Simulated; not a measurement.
# PbS: an energy map of one atom, part 2 of 2

Aim: for PbS, map the energy of atom 2 (S) over a plane.

DFT r2SCAN, scalar-relativistic, plane waves, PAW. Earlier steps stand in the parts before.

### 6 At p = -0.200, q = -0.100

File input.yaml:

```yaml
crystal:
  lattice:
    - [0.0, 2.965, 2.965]
    - [2.965, 0.0, 2.965]
    - [2.965, 2.965, 0.0]
  atoms:
    - { symbol: Pb, position: [0.0, 0.0, 0.0] }
    - { symbol: S, position: [0.5168634064, 0.4494097808, 0.4831365936] }
basis:
  ecutwfc: 500
kpoints:
  mp_grid: { grid: [8, 8, 8] }
hamiltonian:
  xc: r2scan
scf:
  occupations: { method: gaussian, width: 0.05 }
output:
  forces: true
  stress: true
  eigenvalues: true
  write_density: true
  write_potential: true
  elf: true
  volumetric_format: npy
```

The run is started by

```sh
dft run input.yaml --threads 1 --pin off --max-ram 2560MiB --backend cpu --events-out ev --progress --plain --runs-dir out
```

What it wrote:

```text
[... 35 lines left out ...]
SCF 1 converged in 7 iterations: F = -12827.980747 eV  dr2 = 5.66e-9
SCF converged after 7 iterations
Free energy (F): -12827.980747 eV
Harris-Foulkes:  -12827.980747 eV  (|F-HF|=2.08e-9)
Internal energy: -12827.980747 eV  (E = F + TS)
E sigma→0 (E₀):  -12827.980747 eV
Fermi energy:    8.688990 eV
--- Per-component energies (eV) ---
  E_band       = -66.537126
  E_kinetic    = 393.556034
  E_local      = -1227.704306  (includes V_loc(G=0)·N_el)
  E_nonlocal   = 379.163416
  E_hartree    = 478.889094
  E_xc         = -300.975992
  E_vxc        = -240.514636  (∫ρ·V_xc dr)
  E_paw        = -11040.464041  (= ΣΔE_a)
  E_vpaw       = -343.733302  (= ΣTr[D̂ρ^β])
  E_aug_tail   = 0.000019  (compensation charges beyond the density's cutoff)
  E_vtau       = 14.917711  (kinetic-family band-sum trace: ∫τ·v_τ [+ j·A + Jᵃ·Aᵃ] dr)
  E_ewald      = -1511.300708
  E_core_change = 0.855736  (= ΣΔE_core)
  E_smearing   = -0.000000  (= −TS)
  E_closure    = 0.000000  (closes the sum)
  Σ components = -12827.980747   (vs F -12827.980747, Δ=0.00e0)
--- Forces (eV/Å), atoms counted from 1 ---
  atom   1  Pb    -0.19832741     0.00000000    -0.08176248
  atom   2  S      0.19833000     0.00000000     0.08176645
  max |Σ_I F_I| component: 3.97e-6 eV/Å
--- Stress (GPa, compression-positive) ---
        3.098436       0.000000       0.196698
        0.000000       1.478830       0.000000
        0.196698       0.000000       1.876091
  P = ⅓ Tr σ = 2.1511 GPa (21.511 kbar)
--- Band table (eV; the first three rows and the last of 150) ---
  k-point 0: bands = ["-9.1388", "-9.1301", "-9.1289", "-9.1201", "-9.1189", "-5.9495", "2.2947", "5.9021", "6.0229", "6.0305", "13.5150", "13.5252", "13.9366", "15.4243"]
  k-point 1: bands = ["-9.1370", "-9.1297", "-9.1284", "-9.1212", "-9.1175", "-5.8103", "1.7694", "5.9943", "6.0538", "6.3778", "12.4568", "12.9604", "13.2215", "15.2651"]
  k-point 2: bands = ["-9.1470", "-9.1382", "-9.1288", "-9.1099", "-9.1026", "-5.4257", "0.6899", "6.0863", "6.1429", "7.1339", "10.9307", "11.8408", "12.0077", "15.5060"]
  k-point 149: bands = ["-9.2982", "-9.1567", "-9.0932", "-9.0772", "-9.0655", "-4.2309", "0.9121", "3.0156", "4.7254", "4.7496", "12.1147", "14.3462", "14.5728", "14.7743"]
```

It took 46 s on 1 thread of Arm Neoverse V1, shared host; peak memory 0.57 GiB.

The maps below are laid out on this run's own conventional cell (a, b, c = 5.930, 5.930, 4.193 Å).

Density in a lattice plane of the grid's cell (edges 5.93 and 5.93 Å, at 0.000 of the third edge), which holds Pb and S.

Values in e/Å³, 12 rows by 12 columns:
```
 4.71  2.37  0.44  0.13  0.22  0.75  1.07  1.06  0.64  0.25  0.43  2.37
 0.70  0.44  0.15  0.07  0.10  0.29  0.53  0.48  0.24  0.11  0.14  0.42
 0.23  0.19  0.10  0.05  0.07  0.15  0.23  0.19  0.10  0.05  0.07  0.15
 0.53  0.48  0.24  0.11  0.14  0.42  0.70  0.44  0.15  0.07  0.10  0.29
 1.08  1.06  0.64  0.25  0.43  2.37  4.70  2.37  0.44  0.13  0.22  0.75
 0.39  0.65  0.93  0.36  0.70  4.72 10.31  4.70  0.71  0.17  0.30  0.99
 1.07  1.06  0.64  0.25  0.43  2.37  4.71  2.37  0.44  0.13  0.22  0.75
 0.53  0.48  0.24  0.11  0.14  0.42  0.70  0.44  0.15  0.07  0.10  0.29
 0.23  0.19  0.10  0.05  0.07  0.15  0.23  0.19  0.10  0.05  0.07  0.15
 0.70  0.44  0.15  0.07  0.10  0.29  0.53  0.48  0.24  0.11  0.14  0.42
 4.70  2.37  0.44  0.13  0.22  0.75  1.08  1.06  0.64  0.25  0.43  2.37
10.31  4.70  0.71  0.17  0.30  0.99  0.39  0.65  0.93  0.36  0.70  4.72
```
Columns run along the first of these edges and rows up along the second, over one cell in 12 and 12 even steps from the bottom left corner. Atoms in the plane (fractional): Pb at (0.00, 0.00), Pb at (0.50, 0.50), S at (0.02, 0.50), S at (0.52, 0.00).

ELF in the same plane.

Ten even steps from '0' (0.01) to '9' (0.86):
```
002453237998435898523420
234543126999999997423443
444431114789999986312344
332210001356777653101223
333211000122333211000122
777653101223332210001356
999986312344444431114789
999997423443234543126999
425898523420002453237998
002898533310001453238996
435898523420002453237998
999997423443234543126999
999986312344444431114789
777653101223332210001356
333211000122333211000122
332210001356777653101223
444431114789999986312344
234543126999999997423443
002453237998425898523420
001453238996002898533310
```
Columns run along the first of these edges and rows up along the second, over one cell in 24 and 20 even steps from the bottom left corner. Atoms in the plane (fractional): Pb at (0.00, 0.00), Pb at (0.50, 0.50), S at (0.02, 0.50), S at (0.52, 0.00).

Both are smooth fields of the valence electrons: close to the nuclei they are not physical.

The highest ELF values outside the cores: 0.87 in the shell around S, 0.8 Å from S.

### 7 p = -0.100, q = 0.000

File input.yaml:

```yaml
crystal:
  lattice:
    - [0.0, 2.965, 2.965]
    - [2.965, 0.0, 2.965]
    - [2.965, 2.965, 0.0]
  atoms:
    - { symbol: Pb, position: [0.0, 0.0, 0.0] }
    - { symbol: S, position: [0.5168634064, 0.4831365936, 0.4831365936] }
basis:
  ecutwfc: 500
kpoints:
  mp_grid: { grid: [8, 8, 8] }
hamiltonian:
  xc: r2scan
scf:
  occupations: { method: gaussian, width: 0.05 }
output:
  forces: true
  stress: true
  eigenvalues: true
```

The run is started by

```sh
dft run input.yaml --threads 1 --pin off --max-ram 2560MiB --backend cpu --events-out ev --progress --plain --runs-dir out
```

What it wrote:

```text
[... 35 lines left out ...]
SCF 1 converged in 7 iterations: F = -12827.995378 eV  dr2 = 1.10e-8
SCF converged after 7 iterations
Free energy (F): -12827.995378 eV
Harris-Foulkes:  -12827.995378 eV  (|F-HF|=5.17e-9)
Internal energy: -12827.995378 eV  (E = F + TS)
E sigma→0 (E₀):  -12827.995378 eV
Fermi energy:    8.665978 eV
--- Per-component energies (eV) ---
  E_band       = -66.492822
  E_kinetic    = 393.183688
  E_local      = -1223.551056  (includes V_loc(G=0)·N_el)
  E_nonlocal   = 379.137691
  E_hartree    = 476.856952
  E_xc         = -300.919177
  E_vxc        = -240.408141  (∫ρ·V_xc dr)
  E_paw        = -11040.307733  (= ΣΔE_a)
  E_vpaw       = -343.467825  (= ΣTr[D̂ρ^β])
  E_aug_tail   = 0.000019  (compensation charges beyond the density's cutoff)
  E_vtau       = 14.899520  (kinetic-family band-sum trace: ∫τ·v_τ [+ j·A + Jᵃ·Aᵃ] dr)
  E_ewald      = -1513.251499
  E_core_change = 0.855736  (= ΣΔE_core)
  E_smearing   = -0.000000  (= −TS)
  E_closure    = -0.000000  (closes the sum)
  Σ components = -12827.995378   (vs F -12827.995378, Δ=0.00e0)
--- Forces (eV/Å), atoms counted from 1 ---
  atom   1  Pb    -0.05128166     0.00000000     0.00000000
  atom   2  S      0.05129071    -0.00000000     0.00000000
  max |Σ_I F_I| component: 9.05e-6 eV/Å
--- Stress (GPa, compression-positive) ---
        1.772148       0.000000       0.000000
        0.000000       1.378311       0.000000
        0.000000       0.000000       1.378311
  P = ⅓ Tr σ = 1.5096 GPa (15.096 kbar)
--- Band table (eV; the first three rows and the last of 59) ---
  k-point 0: bands = ["-9.1554", "-9.1529", "-9.1529", "-9.1345", "-9.1344", "-5.8949", "2.2643", "5.9824", "6.0055", "6.0055", "13.8115", "13.8115", "13.9139", "15.4364"]
  k-point 1: bands = ["-9.1538", "-9.1508", "-9.1499", "-9.1359", "-9.1357", "-5.7586", "1.7531", "6.0300", "6.0483", "6.3974", "12.5990", "13.0414", "13.1214", "15.3758"]
  k-point 2: bands = ["-9.1575", "-9.1560", "-9.1516", "-9.1264", "-9.1251", "-5.3821", "0.6958", "6.1467", "6.1686", "7.1471", "10.9556", "11.8088", "11.8598", "15.5756"]
  k-point 58: bands = ["-9.2592", "-9.1362", "-9.1362", "-9.1346", "-9.0949", "-4.1497", "0.2000", "3.7305", "3.7305", "7.2076", "10.8479", "13.3088", "13.3088", "16.9871"]
```

Run time: 14 s. Hardware: 1 thread of Arm Neoverse V1, shared host; peak memory 0.5 GiB.

### 8 Point p = -0.100, q = -0.100

input.yaml: that of step 7 with these lines changed.

```diff
@@ -7,3 +7,3 @@
     - { symbol: Pb, position: [0.0, 0.0, 0.0] }
-    - { symbol: S, position: [0.5168634064, 0.4831365936, 0.4831365936] }
+    - { symbol: S, position: [0.5, 0.4662731872, 0.5] }
 basis:
```

The run is started by

```sh
dft run input.yaml --threads 1 --pin off --max-ram 2560MiB --backend cpu --events-out ev --progress --plain --runs-dir out
```

What it wrote:

```text
Warning: RAYON_NUM_THREADS=1 ignored (pool sized by the plan → 1); use --threads N
[... 10 set-up lines as earlier in the session ...]
Crystal: 2 atoms, lattice volume = 52.132 Å³
Basis set: ecut = 500 eV, 1363 PW (Γ), exchange–correlation on 128×128×128 points (64 copies of the dense FFT grid, shifted against one another)
Bands: 14, of which v1, the nominal top of the filled ones, is band 10 counted from 1 (9 counted from 0)
[... 2 set-up lines as earlier in the session ...]
k-points: 95 of 512 (time reversal used)
[... 10 set-up lines as earlier in the session ...]
SCF iter   1: F=—  HF=-12827.986226 eV  |F-HF|=—  |Δ(HF+E_count)|=         —  Δρ=6.16e-3  dr2=1.34e-2  dr2_τ=3.11e-3  ethr=1.77e-3  ⟨swp⟩=6.3  Hψ=8372  notcnv=0
preconditioner: auto → none  [insulator: Δε(μ)=0.632 eV  Ē_g=16.302 eV  σ=0.050 eV  W_gap=1.00  n_scr=14 (ndim 8)  ℏωp=23.0 eV  f_vac=0.000  D(μ)=0.00/eV (n_scr^D=0)  ε∞_Penn≈3.0]
SCF iter   2: F=—  HF=-12827.992664 eV  |F-HF|=—  |Δ(HF+E_count)|=   6.44e-3  Δρ=2.09e-3  dr2=1.98e-3  dr2_τ=1.06e-4  ethr=6.71e-5  ⟨swp⟩=2.0  Hψ=3421  notcnv=0
SCF iter   3: F=—  HF=-12827.992751 eV  |F-HF|=—  |Δ(HF+E_count)|=   8.65e-5  Δρ=8.56e-4  dr2=3.21e-4  dr2_τ=2.25e-5  ethr=9.88e-6  ⟨swp⟩=2.2  Hψ=1685  notcnv=0
SCF iter   4: F=—  HF=-12827.992707 eV  |F-HF|=—  |Δ(HF+E_count)|=   4.39e-5  Δρ=2.70e-4  dr2=4.21e-5  dr2_τ=4.27e-6  ethr=1.61e-6  ⟨swp⟩=2.3  Hψ=1954  notcnv=0
SCF iter   5: F=—  HF=-12827.992708 eV  |F-HF|=—  |Δ(HF+E_count)|=   9.29e-7  Δρ=6.08e-5  dr2=9.04e-7  dr2_τ=4.44e-8  ethr=2.11e-7  ⟨swp⟩=2.2  Hψ=1695  notcnv=0
SCF iter   6: F=—  HF=-12827.992708 eV  |F-HF|=—  |Δ(HF+E_count)|=   5.68e-7  Δρ=1.73e-5  dr2=1.82e-7  dr2_τ=8.09e-9  ethr=5.00e-10  ⟨swp⟩=7.0  Hψ=7410  notcnv=0
SCF iter   7: F=-12827.992708 eV  HF=-12827.992708 eV  |F-HF|=3.80e-9  |Δ(HF+E_count)|=   1.16e-8  Δρ=3.25e-6  dr2=8.72e-9  dr2_τ=2.76e-10  ethr=5.00e-10  ⟨swp⟩=5.0  Hψ=4809  notcnv=0
SCF 1 converged in 7 iterations: F = -12827.992708 eV  dr2 = 8.72e-9
SCF converged after 7 iterations
Free energy (F): -12827.992708 eV
Harris-Foulkes:  -12827.992708 eV  (|F-HF|=3.80e-9)
Internal energy: -12827.992708 eV  (E = F + TS)
E sigma→0 (E₀):  -12827.992708 eV
Fermi energy:    8.676136 eV
--- Per-component energies (eV) ---
  E_band       = -66.499134
  E_kinetic    = 393.276577
  E_local      = -1224.585094  (includes V_loc(G=0)·N_el)
  E_nonlocal   = 379.143638
  E_hartree    = 477.365883
  E_xc         = -300.933151
  E_vxc        = -240.434510  (∫ρ·V_xc dr)
  E_paw        = -11040.347224  (= ΣΔE_a)
  E_vpaw       = -343.535143  (= ΣTr[D̂ρ^β])
  E_aug_tail   = 0.000019  (compensation charges beyond the density's cutoff)
  E_vtau       = 14.904096  (kinetic-family band-sum trace: ∫τ·v_τ [+ j·A + Jᵃ·Aᵃ] dr)
  E_ewald      = -1512.769092
  E_core_change = 0.855736  (= ΣΔE_core)
  E_smearing   = -0.000000  (= −TS)
  E_closure    = 0.000000  (closes the sum)
  Σ components = -12827.992708   (vs F -12827.992708, Δ=0.00e0)
--- Forces (eV/Å), atoms counted from 1 ---
  atom   1  Pb    -0.06006139     0.00000000    -0.06006139
  atom   2  S      0.06006830     0.00000000     0.06006830
  max |Σ_I F_I| component: 6.91e-6 eV/Å
--- Stress (GPa, compression-positive) ---
        1.797797       0.000000       0.118496
        0.000000       1.403648       0.000000
        0.118496       0.000000       1.797797
  P = ⅓ Tr σ = 1.6664 GPa (16.664 kbar)
--- Band table (eV; the first three rows and the last of 95) ---
  k-point 0: bands = ["-9.1501", "-9.1475", "-9.1463", "-9.1302", "-9.1300", "-5.9086", "2.2719", "5.9596", "6.0099", "6.0142", "13.7288", "13.7374", "13.9121", "15.4347"]
  k-point 1: bands = ["-9.1479", "-9.1457", "-9.1440", "-9.1318", "-9.1308", "-5.7711", "1.7547", "6.0310", "6.0473", "6.3860", "12.5580", "13.0485", "13.1361", "15.3233"]
  k-point 2: bands = ["-9.1547", "-9.1511", "-9.1445", "-9.1221", "-9.1190", "-5.3909", "0.6875", "6.1434", "6.1527", "7.1435", "10.9499", "11.8424", "11.8883", "15.5513"]
  k-point 94: bands = ["-9.3047", "-9.1716", "-9.1040", "-9.0888", "-9.0866", "-4.1959", "0.9963", "2.9422", "4.6837", "4.7746", "12.2822", "14.3461", "14.4722", "14.6421"]
```

Run time: 21 s. Hardware: 1 thread of Arm Neoverse V1, shared host; peak memory 0.53 GiB.

### 9 The scan collected

Energy above the undisturbed cell in eV/cell; points alike by symmetry are filled in, and a dash was not computed:

```
 p \ q  -0.200  -0.100  0.000  0.100  0.200
-0.200   0.032   0.017  0.013  0.017  0.032
-0.100   0.017   0.005  0.002  0.005  0.017
 0.000   0.013   0.002  0.000  0.002  0.013
 0.100   0.017   0.005  0.002  0.005  0.017
 0.200   0.032   0.017  0.013  0.017  0.032
```

Pressure in GPa:

| p \ q | -0.200 | -0.100 | 0.000 | 0.100 | 0.200 |
| --- | --- | --- | --- | --- | --- |
| -0.200 | 2.6 | 2.2 | 2.0 | 2.2 | 2.6 |
| -0.100 | 2.2 | 1.7 | 1.5 | 1.7 | 2.2 |
| 0.000 | 2.0 | 1.5 | 1.4 | 1.5 | 2.0 |
| 0.100 | 2.2 | 1.7 | 1.5 | 1.7 | 2.2 |
| 0.200 | 2.6 | 2.2 | 2.0 | 2.2 | 2.6 |

Gap on the mesh in eV:

```csv
p \ q,-0.200,-0.100,0.000,0.100,0.200
-0.200,0.74,0.75,0.88,0.75,0.74
-0.100,0.75,0.65,0.68,0.65,0.75
0.000,0.88,0.68,0.61,0.68,0.88
0.100,0.75,0.65,0.68,0.65,0.75
0.200,0.74,0.75,0.88,0.75,0.74
```

### 10 Results

This closing draws on all 2 parts.

| quantity | value |
| --- | --- |
| highest point | 0.032 eV/cell at (p, q) = (-0.200, -0.200) |
| lowest point away from the origin | 0.002 eV/cell at (-0.100, 0.000) |

No computed point lies below the origin. The gap on the mesh runs from 0.61 to 0.88 eV over the map. These runs have no spin-orbit coupling; with Pb it would split and shift bands.

The gaps are Kohn-Sham values of a semilocal functional, not quasiparticle or optical gaps. Such gaps usually fall short of the measured ones; spin-orbit coupling, left out here, narrows gaps with Pb, so the two errors partly cancel.
